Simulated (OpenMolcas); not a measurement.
# Rn⁵⁺: CASSCF and CASPT2 terms and fine-structure levels, part 2 of 3

Which level of Rn⁵⁺ lies lowest, and where do the others fall? The reference wave functions come first, then spin-orbit coupling, then second-order correlation under several settings.

OpenMolcas 26.06; ANO-RCC, DKH2, active space 3 electrons in 8 orbitals (6s 6p 7s 7p), orbitals: per spin and parity.

### 9 CASPT2: IPEA 0.25, imaginary shift 0.1 (closed shells correlated: 5d)

File a.inp:

```
>>> COPY JOB001 $Project.JobIph
&CASPT2
Multistate=1 1
Frozen=15 19
IPEA=0.25
Imaginary=0.1
MaxIter=60
WThr=0.0 0.3 0.05
PrWF=0.5
NoMix
>>> COPY JOB002 $Project.JobIph
&CASPT2
Multistate=11 1 2 3 4 5 6 7 8 9 10 11
Frozen=15 19
IPEA=0.25
Imaginary=0.1
MaxIter=60
WThr=0.0 0.3 0.05
PrWF=0.5
NoMix
>>> COPY JOB003 $Project.JobIph
&CASPT2
Multistate=3 1 2 3
Frozen=15 19
IPEA=0.25
Imaginary=0.1
MaxIter=60
WThr=0.0 0.3 0.05
PrWF=0.5
NoMix
>>> COPY JOB004 $Project.JobIph
&CASPT2
Multistate=9 1 2 3 4 5 6 7 8 9
Frozen=15 19
IPEA=0.25
Imaginary=0.1
MaxIter=60
WThr=0.0 0.3 0.05
PrWF=0.5
NoMix
```

The log of the run:

```text
Orbital specifications:
      -----------------------

      Symmetry species                           1   2
                                                ag  au
      Frozen orbitals                           15  19
      Inactive orbitals                          5   0
      Active orbitals                            2   6
      Secondary orbitals                        70  47
      Deleted orbitals                           0   0
      Number of basis functions                 92  72
Type of calculation                        SS-CASPT2
      Fock operator                              state-specific
      IPEA shift                                 0.25
      Real shift                                 0.00
      Imaginary shift                            0.10
      The input orbitals will be transformed to quasi-canonical
Reference energy:      -23526.5918381778
      E2 (Non-variational):      -0.4876397894
      Shift correction:          -0.0001631528
      E2 (Variational):          -0.4878029422
      Total energy:          -23527.0796411200
      Residual norm:              0.0000002615
      Reference weight:           0.92991
      Contributions to the CASPT2 correlation energy
      Active & Virtual Only:         -0.0143089224
      One Inactive Excited:          -0.1583907510
      Two Inactive Excited:          -0.3149401160
::    CASPT2 Root  1     Total energy: -23527.07964112
Orbital specifications:
      -----------------------

      Symmetry species                           1   2
                                                ag  au
      Frozen orbitals                           15  19
      Inactive orbitals                          5   0
      Active orbitals                            2   6
      Secondary orbitals                        70  47
      Deleted orbitals                           0   0
      Number of basis functions                 92  72
Type of calculation                        MS-CASPT2
      Fock operator                              state-specific
      IPEA shift                                 0.25
      Real shift                                 0.00
      Imaginary shift                            0.10
      The input orbitals will be transformed to quasi-canonical
Reference energy:      -23527.8582397089
      E2 (Non-variational):      -0.4850953517
      Shift correction:          -0.0001261966
      E2 (Variational):          -0.4852215483
      Total energy:          -23528.3434612572
      Residual norm:              0.0000003423
      Reference weight:           0.93658
      Contributions to the CASPT2 correlation energy
      Active & Virtual Only:         -0.0236116524
      One Inactive Excited:          -0.1478730009
      Two Inactive Excited:          -0.3136106985
Reference energy:      -23527.8582397040
      E2 (Non-variational):      -0.4850953813
      Shift correction:          -0.0001261967
      E2 (Variational):          -0.4852215780
      Total energy:          -23528.3434612820
      Residual norm:              0.0000003423
      Reference weight:           0.93658
      Contributions to the CASPT2 correlation energy
      Active & Virtual Only:         -0.0236116469
      One Inactive Excited:          -0.1478730359
      Two Inactive Excited:          -0.3136106985
::    CASPT2 Root  1     Total energy: -23528.34346126
::    CASPT2 Root  2     Total energy: -23528.34346128
::    CASPT2 Root  3     Total energy: -23528.34346128
::    CASPT2 Root  4     Total energy: -23527.26297335
::    CASPT2 Root  5     Total energy: -23527.26297337
::    CASPT2 Root  6     Total energy: -23527.26297321
::    CASPT2 Root  7     Total energy: -23527.07150822
::    CASPT2 Root  8     Total energy: -23527.06978415
::    CASPT2 Root  9     Total energy: -23527.07034291
::    CASPT2 Root 10     Total energy: -23527.06937192
::    CASPT2 Root 11     Total energy: -23527.06745590
::    MS-CASPT2 Root  1     Total energy: -23528.34362970
::    MS-CASPT2 Root  2     Total energy: -23528.34362970
::    MS-CASPT2 Root  3     Total energy: -23528.34362967
::    MS-CASPT2 Root  4     Total energy: -23527.26280496
::    MS-CASPT2 Root  5     Total energy: -23527.26280493
::    MS-CASPT2 Root  6     Total energy: -23527.26280479
::    MS-CASPT2 Root  7     Total energy: -23527.07194198
::    MS-CASPT2 Root  8     Total energy: -23527.07038232
::    MS-CASPT2 Root  9     Total energy: -23527.06989728
::    MS-CASPT2 Root 10     Total energy: -23527.06903752
::    MS-CASPT2 Root 11     Total energy: -23527.06720400
Orbital specifications:
      -----------------------

      Symmetry species                           1   2
                                                ag  au
      Frozen orbitals                           15  19
      Inactive orbitals                          5   0
      Active orbitals                            2   6
      Secondary orbitals                        70  47
      Deleted orbitals                           0   0
      Number of basis functions                 92  72
Type of calculation                        MS-CASPT2
      Fock operator                              state-specific
      IPEA shift                                 0.25
      Real shift                                 0.00
      Imaginary shift                            0.10
      The input orbitals will be transformed to quasi-canonical
Reference energy:      -23527.3519374419
      E2 (Non-variational):      -0.4393635765
      Shift correction:          -0.0001016573
      E2 (Variational):          -0.4394652338
      Total energy:          -23527.7914026757
      Residual norm:              0.0000009141
      Reference weight:           0.94516
      Contributions to the CASPT2 correlation energy
      Active & Virtual Only:         -0.0093116202
      One Inactive Excited:          -0.1161550381
      Two Inactive Excited:          -0.3138969182
Reference energy:      -23527.3519374419
      E2 (Non-variational):      -0.4393630511
      Shift correction:          -0.0001016523
      E2 (Variational):          -0.4394647034
      Total energy:          -23527.7914021452
      Residual norm:              0.0000009141
      Reference weight:           0.94516
      Contributions to the CASPT2 correlation energy
      Active & Virtual Only:         -0.0093111795
      One Inactive Excited:          -0.1161549530
      Two Inactive Excited:          -0.3138969186
::    CASPT2 Root  1     Total energy: -23527.79140268
::    CASPT2 Root  2     Total energy: -23527.79140215
::    CASPT2 Root  3     Total energy: -23527.79140894
::    MS-CASPT2 Root  1     Total energy: -23527.79140894
::    MS-CASPT2 Root  2     Total energy: -23527.79140268
::    MS-CASPT2 Root  3     Total energy: -23527.79140215
Orbital specifications:
      -----------------------

      Symmetry species                           1   2
                                                ag  au
      Frozen orbitals                           15  19
      Inactive orbitals                          5   0
      Active orbitals                            2   6
      Secondary orbitals                        70  47
      Deleted orbitals                           0   0
      Number of basis functions                 92  72
Type of calculation                        MS-CASPT2
      Fock operator                              state-specific
      IPEA shift                                 0.25
      Real shift                                 0.00
      Imaginary shift                            0.10
      The input orbitals will be transformed to quasi-canonical
Reference energy:      -23527.1932998660
      E2 (Non-variational):      -0.5197255805
      Shift correction:          -0.0041242888
      E2 (Variational):          -0.5238498693
      Total energy:          -23527.7171497353
      Residual norm:              0.0000008850
      Reference weight:           0.85418
      Contributions to the CASPT2 correlation energy
      Active & Virtual Only:         -0.0621282404
      One Inactive Excited:          -0.1437001145
      Two Inactive Excited:          -0.3138972255
Reference energy:      -23527.1932998644
      E2 (Non-variational):      -0.5212223660
      Shift correction:          -0.0051029142
      E2 (Variational):          -0.5263252802
      Total energy:          -23527.7196251446
      Residual norm:              0.0000008968
      Reference weight:           0.84564
      Contributions to the CASPT2 correlation energy
      Active & Virtual Only:         -0.0637194263
      One Inactive Excited:          -0.1435981232
      Two Inactive Excited:          -0.3139048164
::    CASPT2 Root  1     Total energy: -23527.71714974
::    CASPT2 Root  2     Total energy: -23527.71962514
::    CASPT2 Root  3     Total energy: -23527.71962607
::    CASPT2 Root  4     Total energy: -23527.71720578
::    CASPT2 Root  5     Total energy: -23527.71868678
::    CASPT2 Root  6     Total energy: -23527.60721673
::    CASPT2 Root  7     Total energy: -23527.60958643
::    CASPT2 Root  8     Total energy: -23527.60958620
::    CASPT2 Root  9     Total energy: -23527.60958572
::    MS-CASPT2 Root  1     Total energy: -23527.71962607
::    MS-CASPT2 Root  2     Total energy: -23527.71962514
::    MS-CASPT2 Root  3     Total energy: -23527.71868678
::    MS-CASPT2 Root  4     Total energy: -23527.71720615
::    MS-CASPT2 Root  5     Total energy: -23527.71716198
::    MS-CASPT2 Root  6     Total energy: -23527.60958643
::    MS-CASPT2 Root  7     Total energy: -23527.60958620
::    MS-CASPT2 Root  8     Total energy: -23527.60958572
::    MS-CASPT2 Root  9     Total energy: -23527.60720411
```

This run: 43 s of run time, 1 thread, shared host.

SS-CASPT2: lowest energy less the reference's lowest, -0.4852 hartree; reference weights 0.826 to 0.945, a spread that points to intruder states, a small active space or orbitals unfit for some roots. These are the single-state energies of the run (the lines without MS-).

Levels with spin-orbit coupling, from the RASSI matrix with the averaged CASPT2 term energies on its diagonal:

| Configuration | Term | J | E (eV) | g | Leading % | Second |
| --- | --- | --- | --- | --- | --- | --- |
| 6s2 6p | 2P* | 1/2 | 0.0000 | 0.666 | 100 |  |
| 6s2 6p | 2P* | 3/2 | 4.810 | 1.334 | 100 |  |
| 6s 6p2 | 4P | 1/2 | 13.777 | 2.464 | 79 | 16 2S |
| 6s 6p2 | 4P | 3/2 | 16.900 | 1.685 | 94 | 5 2D |
| 6s 6p2 | 4P | 5/2 | 17.892 | 1.422 | 55 | 45 2D |
| 6s 6p2 | 2D | 3/2 | 19.337 | 0.919 | 80 | 17 2P |
| 6s 6p2 | 2P | 1/2 | 20.425 | 1.073 | 76 | 13 4P |
| 6s 6p2 | 2D | 5/2 | 22.406 | 1.380 | 55 | 45 4P |
| 6s 6p2 | 2P | 3/2 | 25.380 | 1.265 | 82 | 15 2D |
| 6s 6p2 | 2S | 1/2 | 25.766 | 1.802 | 74 | 19 2P |

(Part 2 of 3 ends here.)

Time and hardware: 3 timed runs behind this took 43 to 75 s of wall time each, on one thread (processor not recorded).
